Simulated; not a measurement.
# AgS: from a guess to a relaxed structure, part 2 of 4

The task: take a trial cell of AgS to zero force and stress.

DFT PBE, scalar-relativistic, plane waves, PAW. The steps go on from the part before.

### 4 Another rough relaxation

The end of the coarse run is made exact in the group found at a tolerance of 0.06 Å and reduced to its primitive cell.

input.yaml reads:

```yaml
crystal:
  lattice:
    - [1.80264231, -5.3594842318, 0.0]
    - [1.80264231, 5.3594842318, 0.0]
    - [0.0, 0.0, 3.8092272519]
  atoms:
    - { symbol: Ag, position: [0.381476468, 0.618523532, 0.25] }
    - { symbol: Ag, position: [0.618523532, 0.381476468, 0.75] }
    - { symbol: S, position: [0.1351722561, 0.8648277439, 0.25] }
    - { symbol: S, position: [0.8648277439, 0.1351722561, 0.75] }
basis:
  ecutwfc: 420
kpoints:
  mp_grid: { grid: [6, 6, 4] }
hamiltonian:
  xc: pbe
scf:
  occupations: { method: gaussian, width: 0.1 }
  lower_state_search: "off"
output:
  forces: true
  stress: true
  eigenvalues: true
relax:
  adjacent_minimum: "off"
  f_tol: 0.04
  max_steps: 70
  cell: { stress_tol: 0.4 }
```

Launch:

```bash
$ dft run input.yaml --threads 1 --pin off --max-ram 2048MiB --backend cpu --events-out ev --progress --plain --runs-dir out
```

Standard output:

```text
Warning: RAYON_NUM_THREADS=1 ignored (pool sized by the plan → 1); use --threads N
Engine: dft, aarch64-unknown-linux-gnu
Pseudopotentials: kind: paw
Pseudopotential: Ag, paw, valence charge 19, recommended cutoff 420 eV (normal), Ag.paw
Pseudopotential: S, paw, valence charge 6, recommended cutoff 420 eV (normal), S.paw
Functional definition: PBE
  parameter kappa = 0.804
  parameter beta = 0.06672455060314922
  exchange = pbe_x(kappa = kappa, mu = beta*pi^2/3)
  correlation = pbe_c(beta = beta)
Crystal: 4 atoms, lattice volume = 73.604 Å³
Basis set: ecut = 420 eV, 1435 PW (Γ), exchange–correlation on 80×80×54 points (8 copies of the dense FFT grid, shifted against one another)
Bands: 30, of which v1, the nominal top of the filled ones, is band 25 counted from 1 (24 counted from 0)
Symmetry: 8 space group operations
Space group: Cmcm (ITA 63), of the structure as read, at distance tolerance 4.2e-5 Å
k-points: 39 of 144
Non-local potential: Ag, projectors of the file, l = 0: 3, l = 1: 2, l = 2: 2, l = 3: 1
Non-local potential: S, projectors of the file, l = 0: 2, l = 1: 2, l = 2: 2
PAW form: soft (Blöchl's): semilocal exchange-correlation on the pseudo side does not see the compensation charge
PAW one-centre angular grid: Ag, 590 points (default); XC on 64 Gauss nodes
PAW one-centre angular grid: S, 110 points (default); XC on 64 Gauss nodes
Initial density: superposition of atomic densities (neutral atoms: chi_scale 0, normalization atom), corrected by the library's trained network
Initial wavefunctions: pseudopotential atomic-orbital guess
Functional: x = pbe(κ = 0.804, μ = 0.2195149727645171), c = pbe(β = 0.06672455060314922)
SCF iter   1: F=—  HF=-16984.424379 eV  |F-HF|=—  |Δ(HF+E_count)|=         —  Δρ=2.79e-3  dr2=4.71e-3  ethr=1.77e-3  ⟨swp⟩=5.2  Hψ=4367  notcnv=0
preconditioner: auto → Kerker (q_TF=auto, 2.558 Å⁻¹)  [metal: Δε(μ)=0.009 eV  Ē_g=8.990 eV  σ=0.100 eV  W_gap=0.05  n_scr=26 (ndim 8)  ℏωp=25.2 eV  f_vac=0.000  D(μ)=4.52/eV (n_scr^D=40)]
SCF iter   2: F=—  HF=-16984.424837 eV  |F-HF|=—  |Δ(HF+E_count)|=   4.58e-4  Δρ=1.45e-3  dr2=1.50e-3  ethr=9.42e-6  ⟨swp⟩=2.0  Hψ=1923  notcnv=0
SCF iter   3: F=—  HF=-16984.424613 eV  |F-HF|=—  |Δ(HF+E_count)|=   2.24e-4  Δρ=2.60e-4  dr2=6.12e-5  ethr=2.99e-6  ⟨swp⟩=2.1  Hψ=1774  notcnv=0
SCF iter   4: F=—  HF=-16984.424635 eV  |F-HF|=—  |Δ(HF+E_count)|=   2.19e-5  Δρ=1.12e-4  dr2=8.96e-6  ethr=1.22e-7  ⟨swp⟩=2.6  Hψ=1771  notcnv=0
SCF iter   5: F=—  HF=-16984.424636 eV  |F-HF|=—  |Δ(HF+E_count)|=   7.89e-7  Δρ=2.27e-5  dr2=6.56e-7  ethr=1.79e-8  ⟨swp⟩=2.3  Hψ=1805  notcnv=0
SCF iter   6: F=-16984.424636 eV  HF=-16984.424636 eV  |F-HF|=1.96e-8  |Δ(HF+E_count)|=   7.13e-8  Δρ=8.04e-6  dr2=9.00e-8  ethr=2.00e-10  ⟨swp⟩=5.5  Hψ=4797  notcnv=0
SCF 1 converged in 6 iterations: F = -16984.424636 eV  dr2 = 9.00e-8
relax step   1: F+E_penalty+E_count = -16984.42463588 eV  Δ(F+E_penalty+E_count) = +0.000e0 eV  max|allowed force component| = 1.109e-1 eV/Å  Δτ_max = 0.0000 Å  P = +0.105 GPa  Ω = 73.604 Å³  (6 SCF iters, dr2 threshold 1.00e-7 eV, accepted)
Crystal: 4 atoms, lattice volume = 75.102 Å³
Basis set: ecut = 420 eV, 1453 PW (Γ), exchange–correlation on 80×80×54 points (8 copies of the dense FFT grid, shifted against one another)
Initial density: handed on by an earlier stage of this run
Initial wavefunctions: those handed on with the density
iter 1 solved again at ethr=3.56e-6 eV; its pass at ethr=3.10e-3 eV (dr2=1.78e-3 eV) is discarded
SCF iter   1: F=—  HF=-16984.429726 eV  |F-HF|=—  |Δ(HF+E_count)|=         —  Δρ=1.82e-3  dr2=1.83e-3  ethr=3.56e-6  ⟨swp⟩=1.7  Hψ=6200  notcnv=0
preconditioner: auto → Kerker (q_TF=auto, 2.549 Å⁻¹)  [metal: Δε(μ)=0.048 eV  Ē_g=8.936 eV  σ=0.100 eV  W_gap=0.27  n_scr=26 (ndim 8)  ℏωp=25.0 eV  f_vac=0.000  D(μ)=4.29/eV (n_scr^D=38)]
SCF iter   2: F=—  HF=-16984.429541 eV  |F-HF|=—  |Δ(HF+E_count)|=   1.84e-4  Δρ=1.04e-3  dr2=6.59e-4  ethr=3.56e-6  ⟨swp⟩=1.0  Hψ=1170  notcnv=0
SCF iter   3: F=—  HF=-16984.429478 eV  |F-HF|=—  |Δ(HF+E_count)|=   6.36e-5  Δρ=1.60e-4  dr2=2.54e-5  ethr=1.32e-6  ⟨swp⟩=2.1  Hψ=1779  notcnv=0
SCF iter   4: F=—  HF=-16984.429476 eV  |F-HF|=—  |Δ(HF+E_count)|=   1.74e-6  Δρ=6.95e-5  dr2=3.98e-6  ethr=5.09e-8  ⟨swp⟩=2.6  Hψ=1900  notcnv=0
iter 5 did not close the SCF: its close was put off for the readings that it lacked (scf_convergence_deferred on its scf_iter line)
SCF iter   5: F=-16984.429477 eV  HF=-16984.429476 eV  |F-HF|=7.53e-8  |Δ(HF+E_count)|=   3.45e-7  Δρ=1.91e-5  dr2=3.39e-7  ethr=7.95e-9  ⟨swp⟩=2.5  Hψ=2032  notcnv=0
SCF iter   6: F=-16984.429477 eV  HF=-16984.429477 eV  |F-HF|=6.21e-9  |Δ(HF+E_count)|=   1.61e-7  Δρ=5.00e-6  dr2=3.78e-8  ethr=6.78e-10  ⟨swp⟩=2.0  Hψ=4106  notcnv=0
SCF 2 converged in 6 iterations: F = -16984.429477 eV  dr2 = 3.78e-8
relax step   2: F+E_penalty+E_count = -16984.42947661 eV  Δ(F+E_penalty+E_count) = -4.841e-3 eV  max|allowed force component| = 1.508e-1 eV/Å  Δτ_max = 0.0604 Å  P = -0.532 GPa  Ω = 75.102 Å³  energy of the carried Pulay correction = -3.645e-4 eV  (6 SCF iters, dr2 threshold 4.00e-7 eV, accepted)
Crystal: 4 atoms, lattice volume = 74.262 Å³
Basis set: ecut = 420 eV, 1457 PW (Γ), exchange–correlation on 80×80×54 points (8 copies of the dense FFT grid, shifted against one another)
iter 1 solved again at ethr=7.19e-6 eV; its pass at ethr=3.10e-3 eV (dr2=3.59e-3 eV) is discarded
SCF iter   1: F=—  HF=-16984.443080 eV  |F-HF|=—  |Δ(HF+E_count)|=         —  Δρ=2.45e-3  dr2=3.58e-3  ethr=7.19e-6  ⟨swp⟩=2.0  Hψ=6092  notcnv=0
preconditioner: auto → Kerker (q_TF=auto, 2.554 Å⁻¹)  [metal: Δε(μ)=0.016 eV  Ē_g=8.980 eV  σ=0.100 eV  W_gap=0.09  n_scr=26 (ndim 8)  ℏωp=25.1 eV  f_vac=0.000  D(μ)=4.41/eV (n_scr^D=38)]
SCF iter   2: F=—  HF=-16984.442433 eV  |F-HF|=—  |Δ(HF+E_count)|=   6.47e-4  Δρ=1.09e-3  dr2=5.12e-4  ethr=7.16e-6  ⟨swp⟩=2.2  Hψ=1757  notcnv=0
SCF iter   3: F=—  HF=-16984.442371 eV  |F-HF|=—  |Δ(HF+E_count)|=   6.22e-5  Δρ=3.57e-4  dr2=6.65e-5  ethr=1.02e-6  ⟨swp⟩=2.1  Hψ=1888  notcnv=0
SCF iter   4: F=—  HF=-16984.442429 eV  |F-HF|=—  |Δ(HF+E_count)|=   5.78e-5  Δρ=9.06e-5  dr2=5.14e-6  ethr=1.33e-7  ⟨swp⟩=2.5  Hψ=1815  notcnv=0
SCF iter   5: F=-16984.442430 eV  HF=-16984.442430 eV  |F-HF|=6.48e-8  |Δ(HF+E_count)|=   1.18e-6  Δρ=1.81e-5  dr2=3.13e-7  ethr=8.00e-10  ⟨swp⟩=2.5  Hψ=4424  notcnv=0
SCF 3 converged in 5 iterations: F = -16984.442430 eV  dr2 = 3.13e-7
relax step   3: F+E_penalty+E_count = -16984.44242987 eV  Δ(F+E_penalty+E_count) = -1.295e-2 eV  max|allowed force component| = 1.980e-2 eV/Å  Δτ_max = 0.0266 Å  P = +0.309 GPa  Ω = 74.262 Å³  energy of the carried Pulay correction = -1.611e-4 eV  (5 SCF iters, dr2 threshold 4.00e-7 eV, accepted)
Crystal: 4 atoms, lattice volume = 74.716 Å³
Basis set: ecut = 420 eV, 1473 PW (Γ), exchange–correlation on 80×80×54 points (8 copies of the dense FFT grid, shifted against one another)
iter 1 solved again at ethr=2.38e-6 eV; its pass at ethr=3.10e-3 eV (dr2=1.19e-3 eV) is discarded
SCF iter   1: F=—  HF=-16984.450401 eV  |F-HF|=—  |Δ(HF+E_count)|=         —  Δρ=1.67e-3  dr2=1.17e-3  ethr=2.38e-6  ⟨swp⟩=1.3  Hψ=6318  notcnv=0
preconditioner: auto → Kerker (q_TF=auto, 2.552 Å⁻¹)  [metal: Δε(μ)=0.008 eV  Ē_g=9.027 eV  σ=0.100 eV  W_gap=0.05  n_scr=26 (ndim 8)  ℏωp=25.0 eV  f_vac=0.000  D(μ)=3.88/eV (n_scr^D=38)]
SCF iter   2: F=—  HF=-16984.450223 eV  |F-HF|=—  |Δ(HF+E_count)|=   1.78e-4  Δρ=8.25e-4  dr2=2.89e-4  ethr=2.34e-6  ⟨swp⟩=1.0  Hψ=1170  notcnv=0
SCF iter   3: F=—  HF=-16984.450253 eV  |F-HF|=—  |Δ(HF+E_count)|=   3.00e-5  Δρ=1.95e-4  dr2=2.98e-5  ethr=5.79e-7  ⟨swp⟩=2.2  Hψ=2083  notcnv=0
SCF iter   4: F=—  HF=-16984.450253 eV  |F-HF|=—  |Δ(HF+E_count)|=   1.59e-7  Δρ=7.70e-5  dr2=5.58e-6  ethr=5.95e-8  ⟨swp⟩=2.9  Hψ=2100  notcnv=0
SCF iter   5: F=-16984.450253 eV  HF=-16984.450253 eV  |F-HF|=4.29e-8  |Δ(HF+E_count)|=   1.01e-7  Δρ=1.78e-5  dr2=3.62e-7  ethr=8.00e-10  ⟨swp⟩=3.0  Hψ=4449  notcnv=0
SCF 4 converged in 5 iterations: F = -16984.450253 eV  dr2 = 3.62e-7
relax step   4: F+E_penalty+E_count = -16984.45025299 eV  Δ(F+E_penalty+E_count) = -7.823e-3 eV  max|allowed force component| = 1.553e-2 eV/Å  Δτ_max = 0.0087 Å  P = +0.387 GPa  Ω = 74.716 Å³  energy of the carried Pulay correction = -2.714e-4 eV  (5 SCF iters, dr2 threshold 4.00e-7 eV, accepted)
Crystal: 4 atoms, lattice volume = 76.184 Å³
Basis set: ecut = 420 eV, 1483 PW (Γ), exchange–correlation on 80×80×54 points (8 copies of the dense FFT grid, shifted against one another)
iter 1 solved again at ethr=7.55e-6 eV; its pass at ethr=3.10e-3 eV (dr2=3.78e-3 eV) is discarded
SCF iter   1: F=—  HF=-16984.460851 eV  |F-HF|=—  |Δ(HF+E_count)|=         —  Δρ=2.94e-3  dr2=3.55e-3  ethr=7.55e-6  ⟨swp⟩=2.0  Hψ=6030  notcnv=0
preconditioner: auto → Kerker (q_TF=auto, 2.543 Å⁻¹)  [metal: Δε(μ)=0.027 eV  Ē_g=9.020 eV  σ=0.100 eV  W_gap=0.15  n_scr=26 (ndim 8)  ℏωp=24.8 eV  f_vac=0.000  D(μ)=3.64/eV (n_scr^D=30)]
SCF iter   2: F=—  HF=-16984.460284 eV  |F-HF|=—  |Δ(HF+E_count)|=   5.67e-4  Δρ=1.54e-3  dr2=1.20e-3  ethr=7.10e-6  ⟨swp⟩=1.0  Hψ=1170  notcnv=0
SCF iter   3: F=—  HF=-16984.460107 eV  |F-HF|=—  |Δ(HF+E_count)|=   1.77e-4  Δρ=2.40e-4  dr2=8.41e-5  ethr=2.39e-6  ⟨swp⟩=2.5  Hψ=1816  notcnv=0
SCF iter   4: F=—  HF=-16984.460173 eV  |F-HF|=—  |Δ(HF+E_count)|=   6.64e-5  Δρ=7.53e-5  dr2=7.76e-6  ethr=1.68e-7  ⟨swp⟩=2.7  Hψ=1863  notcnv=0
SCF iter   5: F=—  HF=-16984.460173 eV  |F-HF|=—  |Δ(HF+E_count)|=   9.99e-8  Δρ=4.42e-5  dr2=1.84e-6  ethr=1.55e-8  ⟨swp⟩=2.3  Hψ=1834  notcnv=0
SCF iter   6: F=-16984.460173 eV  HF=-16984.460173 eV  |F-HF|=7.60e-8  |Δ(HF+E_count)|=   2.59e-7  Δρ=1.46e-5  dr2=2.08e-7  ethr=8.00e-10  ⟨swp⟩=2.6  Hψ=4365  notcnv=0
SCF 5 converged in 6 iterations: F = -16984.460173 eV  dr2 = 2.08e-7
relax step   5: F+E_penalty+E_count = -16984.46017274 eV  Δ(F+E_penalty+E_count) = -9.920e-3 eV  max|allowed force component| = 3.335e-2 eV/Å  Δτ_max = 0.0286 Å  P = +0.200 GPa  Ω = 76.184 Å³  energy of the carried Pulay correction = -6.234e-4 eV  (6 SCF iters, dr2 threshold 4.00e-7 eV, accepted)
Crystal: 4 atoms, lattice volume = 77.610 Å³
Basis set: ecut = 420 eV, 1497 PW (Γ), exchange–correlation on 80×80×54 points (8 copies of the dense FFT grid, shifted against one another)
iter 1 solved again at ethr=4.49e-6 eV; its pass at ethr=3.10e-3 eV (dr2=2.25e-3 eV) is discarded
SCF iter   1: F=—  HF=-16984.466307 eV  |F-HF|=—  |Δ(HF+E_count)|=         —  Δρ=2.50e-3  dr2=2.12e-3  ethr=4.49e-6  ⟨swp⟩=2.1  Hψ=6113  notcnv=0
preconditioner: auto → Kerker (q_TF=auto, 2.536 Å⁻¹)  [metal: Δε(μ)=0.030 eV  Ē_g=8.999 eV  σ=0.100 eV  W_gap=0.17  n_scr=26 (ndim 8)  ℏωp=24.6 eV  f_vac=0.000  D(μ)=3.59/eV (n_scr^D=30)]
SCF iter   2: F=—  HF=-16984.466090 eV  |F-HF|=—  |Δ(HF+E_count)|=   2.17e-4  Δρ=1.30e-3  dr2=7.87e-4  ethr=4.25e-6  ⟨swp⟩=1.0  Hψ=1170  notcnv=0
SCF iter   3: F=—  HF=-16984.466062 eV  |F-HF|=—  |Δ(HF+E_count)|=   2.79e-5  Δρ=2.21e-4  dr2=1.03e-4  ethr=1.57e-6  ⟨swp⟩=2.2  Hψ=1830  notcnv=0
SCF iter   4: F=—  HF=-16984.466055 eV  |F-HF|=—  |Δ(HF+E_count)|=   7.33e-6  Δρ=1.11e-4  dr2=1.98e-5  ethr=2.06e-7  ⟨swp⟩=2.4  Hψ=1709  notcnv=0
SCF iter   5: F=—  HF=-16984.466053 eV  |F-HF|=—  |Δ(HF+E_count)|=   1.59e-6  Δρ=3.55e-5  dr2=2.01e-6  ethr=3.97e-8  ⟨swp⟩=2.4  Hψ=1865  notcnv=0
SCF iter   6: F=-16984.466053 eV  HF=-16984.466053 eV  |F-HF|=4.51e-8  |Δ(HF+E_count)|=   3.54e-8  Δρ=1.00e-5  dr2=1.70e-7  ethr=8.00e-10  ⟨swp⟩=5.1  Hψ=4722  notcnv=0
SCF 6 converged in 6 iterations: F = -16984.466053 eV  dr2 = 1.70e-7
relax step   6: F+E_penalty+E_count = -16984.46605301 eV  Δ(F+E_penalty+E_count) = -5.880e-3 eV  max|allowed force component| = 3.545e-2 eV/Å  Δτ_max = 0.0319 Å  P = +0.030 GPa  Ω = 77.610 Å³  energy of the carried Pulay correction = -9.586e-4 eV  (6 SCF iters, dr2 threshold 4.00e-7 eV, accepted)
Basis set: ecut = 420 eV, 1497 PW (Γ), exchange–correlation on 90×90×50 points (8 copies of the dense FFT grid, shifted against one another)
Initial wavefunctions: pseudopotential atomic-orbital guess (no wavefunctions were taken with the density)
iter 1 solved again at ethr=6.51e-8 eV; its pass at ethr=3.10e-3 eV (dr2=3.25e-5 eV) is discarded
SCF iter   1: F=—  HF=-16984.467061 eV  |F-HF|=—  |Δ(HF+E_count)|=         —  Δρ=3.36e-4  dr2=4.03e-6  ethr=6.51e-8  ⟨swp⟩=3.0  Hψ=7401  notcnv=0
preconditioner: auto → Kerker (q_TF=auto, 2.536 Å⁻¹)  [metal: Δε(μ)=0.030 eV  Ē_g=8.995 eV  σ=0.100 eV  W_gap=0.17  n_scr=26 (ndim 8)  ℏωp=24.6 eV  f_vac=0.000  D(μ)=3.61/eV (n_scr^D=30)]
SCF iter   2: F=—  HF=-16984.467399 eV  |F-HF|=—  |Δ(HF+E_count)|=   3.38e-4  Δρ=1.72e-4  dr2=1.10e-6  ethr=8.05e-9  ⟨swp⟩=2.0  Hψ=1680  notcnv=0
SCF iter   3: F=—  HF=-16984.467521 eV  |F-HF|=—  |Δ(HF+E_count)|=   1.23e-4  Δρ=9.13e-6  dr2=3.51e-8  ethr=2.20e-9  ⟨swp⟩=2.0  Hψ=1832  notcnv=0
SCF iter   4: F=—  HF=-16984.467522 eV  |F-HF|=—  |Δ(HF+E_count)|=   1.40e-7  Δρ=2.87e-6  dr2=1.24e-8  ethr=7.02e-11  ⟨swp⟩=2.5  Hψ=1925  notcnv=0
iter 5 did not close the SCF: its close was put off for the readings that it lacked (scf_convergence_deferred on its scf_iter line)
SCF iter   5: F=-16984.467522 eV  HF=-16984.467522 eV  |F-HF|=2.33e-10  |Δ(HF+E_count)|=   3.97e-9  Δρ=8.36e-7  dr2=1.32e-9  ethr=2.47e-11  ⟨swp⟩=2.0  Hψ=1728  notcnv=0
SCF iter   6: F=-16984.467522 eV  HF=-16984.467522 eV  |F-HF|=2.91e-11  |Δ(HF+E_count)|=  2.15e-10  Δρ=2.50e-7  dr2=1.13e-10  ethr=2.64e-12  ⟨swp⟩=2.0  Hψ=3975  notcnv=0
SCF 7 converged in 6 iterations: F = -16984.467522 eV  dr2 = 1.13e-10
relax step   7: F+E_penalty+E_count = -16984.46752161 eV  Δ(F+E_penalty+E_count) = -1.469e-3 eV  max|allowed force component| = 3.559e-2 eV/Å  Δτ_max = 0.0000 Å  P = +0.071 GPa  Ω = 77.610 Å³  stress off target by 2.28e-1 GPa  SCF on the basis re-selected at this cell (its energy is not comparable with the rows above)  (6 SCF iters)
basis re-selected at this cell: Δ(F+E_penalty+E_count) = -1.469e-3 eV, ΔP = +0.041 GPa vs the last step (what re-selecting the basis moved, of the pressure what is left beyond the Pulay correction that the steps carried, after the strain that the cell walked since its last selection, with what the two solves' SCF thresholds leave and, on support functions, any second-order correction that the steps lacked; it is no measure of the basis error at this ecutwfc). The dense FFT grid was sized anew with the basis: this SCF ran on 45×45×25 points, the steps before it on 40×40×27, so part of this shift can come from that change (see relax.cell in the input reference). This SCF's stress stands 2.28e-1 GPa from its target on what of the cell is left free (relax.cell.stress_tol is 4.00e-1 GPa) and its largest allowed force component is 3.56e-2 eV/Å (relax.f_tol is 4.00e-2 eV/Å): within both
SCF converged after 6 iterations
Free energy (F): -16984.467522 eV
Harris-Foulkes:  -16984.467522 eV  (|F-HF|=2.91e-11)
Internal energy: -16984.449492 eV  (E = F + TS)
E sigma→0 (E₀):  -16984.458507 eV
Entropy (-TS):   -0.018030 eV (-4.507 meV/atom)
Fermi energy:    10.034367 eV
--- Per-component energies (eV) ---
  E_band       = -673.387636
  E_kinetic    = 1262.774244
  E_local      = -6124.434079  (includes V_loc(G=0)·N_el)
  E_nonlocal   = 219.629694
  E_hartree    = 2721.078215
  E_xc         = -560.817827
  E_vxc        = -640.527392  (∫ρ·V_xc dr)
  E_paw        = -9004.878132  (= ΣΔE_a)
  E_vpaw       = -832.987083  (= ΣTr[D̂ρ^β])
  E_aug_tail   = 0.000630  (compensation charges beyond the density's cutoff)
  E_ewald      = -5497.802237
  E_smearing   = -0.018030  (= −TS)
  E_closure    = -0.000000  (closes the sum)
  Σ components = -16984.467522   (vs F -16984.467522, Δ=0.00e0)
--- Forces (eV/Å), atoms counted from 1 ---
  atom   1  Ag    -0.00000000     0.03559409    -0.00000000
  atom   2  Ag     0.00000000    -0.03559409     0.00000000
  atom   3  S     -0.00000000    -0.02819304    -0.00000000
  atom   4  S      0.00000000     0.02819304     0.00000000
  max |Σ_I F_I| component: 3.47e-18 eV/Å
--- Stress (GPa, compression-positive) ---
        0.227675       0.000000      -0.000000
        0.000000       0.035417       0.000000
       -0.000000       0.000000      -0.049425
  P = ⅓ Tr σ = 0.0712 GPa (0.712 kbar)
--- Band table (eV; the first three rows and the last of 39) ---
  k-point 0: bands = ["-81.3621", "-81.3618", "-44.9038", "-44.9017", "-44.8812", "-44.8811", "-44.7496", "-44.7429", "-3.2861", "-2.3702", "5.3288", "5.6006", "5.7513", "6.0485", "6.0683", "6.1108", "6.2964", "6.5197", "6.6532", "6.7585", "7.0562", "8.1021", "8.5682", "8.7287", "8.9648", "9.3145", "11.9572", "13.3072", "17.9880", "18.6451"]
  k-point 1: bands = ["-81.3620", "-81.3618", "-44.9059", "-44.9044", "-44.8809", "-44.8809", "-44.7485", "-44.7438", "-2.8801", "-2.1499", "4.9630", "5.1985", "5.2138", "5.2710", "5.5390", "5.9254", "6.2911", "6.5058", "6.5197", "6.5710", "7.3724", "7.6286", "7.9987", "9.6975", "9.9336", "10.1644", "13.9344", "14.9413", "17.5115", "17.8215"]
  k-point 2: bands = ["-81.3618", "-81.3618", "-44.9075", "-44.9075", "-44.8807", "-44.8807", "-44.7460", "-44.7460", "-2.1498", "-2.1498", "4.2079", "4.2079", "4.7708", "4.7708", "5.5456", "5.5456", "6.5046", "6.5046", "6.5856", "6.5856", "7.3782", "7.3782", "9.1550", "9.1550", "11.4859", "11.4859", "15.6882", "15.6882", "16.0654", "16.0654"]
  k-point 38: bands = ["-81.3618", "-81.3618", "-44.9076", "-44.9076", "-44.8807", "-44.8807", "-44.7459", "-44.7459", "-2.1187", "-2.1187", "3.9905", "3.9905", "4.7943", "4.7943", "5.2874", "5.2874", "6.5509", "6.5509", "6.5940", "6.5940", "7.4867", "7.4867", "10.2761", "10.2761", "11.4380", "11.4380", "13.7983", "13.7983", "16.6854", "16.6854"]
--- Relaxed structure (6 steps of the walk, 6 accepted, 1 SCFs on fresh bases) ---
  F+E_penalty+E_count = -16984.46752161 eV   max|allowed force component| = 3.559e-2 eV/Å   (the final SCF, on the basis selected at the relaxed cell)
  cell:  # Å, volume = 77.6099 Å³
    - [1.803684859024854, -5.914365010916394, 0.0]
    - [1.803684859024854, 5.914365010916394, 0.0]
    - [0.0, 0.0, 3.637628795788756]
  atoms:
    - { symbol: Ag, position: [0.373746573172973, 0.626253426827027, 0.25000000000000006] }
    - { symbol: Ag, position: [0.626253426827027, 0.373746573172973, 0.7500000000000002] }
    - { symbol: S, position: [0.1396170042936133, 0.8603829957063867, 0.25000000000000006] }
    - { symbol: S, position: [0.8603829957063867, 0.1396170042936133, 0.7500000000000002] }
```

Run time: 26 s. Hardware: 1 thread of Arm Neoverse V2, shared host; peak memory 0.39 GiB.

Relaxation path:

```csv
step,E - E(step 1) (eV/cell),largest force component (eV/Å),pressure (GPa),volume (Å³)
1,0.0000,0.1109,0.11,73.60
2,-0.0048,0.1508,-0.53,75.10
3,-0.0178,0.0198,0.31,74.26
4,-0.0256,0.0155,0.39,74.72
5,-0.0355,0.0333,0.20,76.18
6,-0.0414,0.0354,0.03,77.61
7,-0.0429,0.0356,0.07,77.61
```

Step 1 is the start. Step 7 repeats the geometry before it on a plane-wave basis chosen anew for that cell, so its energy need not be comparable with the rows above.

Lengths and angles in the start's conventional setting:

|  | before | after | change |
| --- | --- | --- | --- |
| a (Å) | 3.605 | 3.607 | +0.1 % |
| b (Å) | 10.719 | 11.829 | +10.4 % |
| c (Å) | 3.809 | 3.638 | -4.5 % |
| volume (Å³/atom) | 18.40 | 19.40 | +5.4 % |
| shortest distance (Å) | 2.628 | 2.566 | -2.4 % |
| space group (0.01 Å) | Cmcm | Cmcm | same |

Forces and stress were held to the start's 8 operations: a distortion of lower symmetry was not tested.

### 5 Coarse relaxation, continued

The end of the coarse run is made exact in the group found at a tolerance of 0.06 Å and reduced to its primitive cell.

input.yaml reads:

```yaml
crystal:
  lattice:
    - [1.803684859, -5.9143650109, 0.0]
    - [1.803684859, 5.9143650109, 0.0]
    - [0.0, 0.0, 3.6376287958]
  atoms:
    - { symbol: Ag, position: [0.3737465732, 0.6262534268, 0.25] }
    - { symbol: Ag, position: [0.6262534268, 0.3737465732, 0.75] }
    - { symbol: S, position: [0.1396170043, 0.8603829957, 0.25] }
    - { symbol: S, position: [0.8603829957, 0.1396170043, 0.75] }
basis:
  ecutwfc: 420
kpoints:
  mp_grid: { grid: [6, 6, 6] }
hamiltonian:
  xc: pbe
scf:
  occupations: { method: gaussian, width: 0.1 }
  lower_state_search: "off"
output:
  forces: true
  stress: true
  eigenvalues: true
relax:
  adjacent_minimum: "off"
  f_tol: 0.04
  max_steps: 70
  cell: { stress_tol: 0.4 }
```

Launch:

```bash
$ dft run input.yaml --threads 1 --pin off --max-ram 2048MiB --backend cpu --events-out ev --progress --plain --runs-dir out
```

Standard output (excerpt; [...] marks lines left out):

```text
[...]
relax step   3: F+E_penalty+E_count = -16984.47827158 eV  Δ(F+E_penalty+E_count) = +4.773e-5 eV  max|allowed force component| = 3.624e-2 eV/Å  Δτ_max = 0.0000 Å  P = -0.087 GPa  Ω = 77.428 Å³  stress off target by 3.15e-1 GPa  SCF on the basis re-selected at this cell (its energy is not [...]
SCF converged after 4 iterations
Free energy (F): -16984.478272 eV
[...]
E sigma→0 (E₀):  -16984.471630 eV
[...]
    - [1.7984735852663054, -5.910404722346422, -1.7291279722645644e-33]
    - [1.7984735852663054, 5.910404722346422, 2.543511084434892e-33]
    - [6.5697140935948905e-34, 1.3139428187189781e-33, 3.642043812843948]
  atoms:
    - { symbol: Ag, position: [0.37359559105603823, 0.6264044089439618, 0.25] }
    - { symbol: Ag, position: [0.6264044089439618, 0.37359559105603823, 0.75] }
    - { symbol: S, position: [0.13719130484808478, 0.8628086951519152, 0.25] }
    - { symbol: S, position: [0.8628086951519152, 0.13719130484808478, 0.75] }
```

Wall time 16 s (1 thread of Arm Neoverse V2, shared host); peak memory 0.41 GiB.

(Continued in part 3 of 4.)
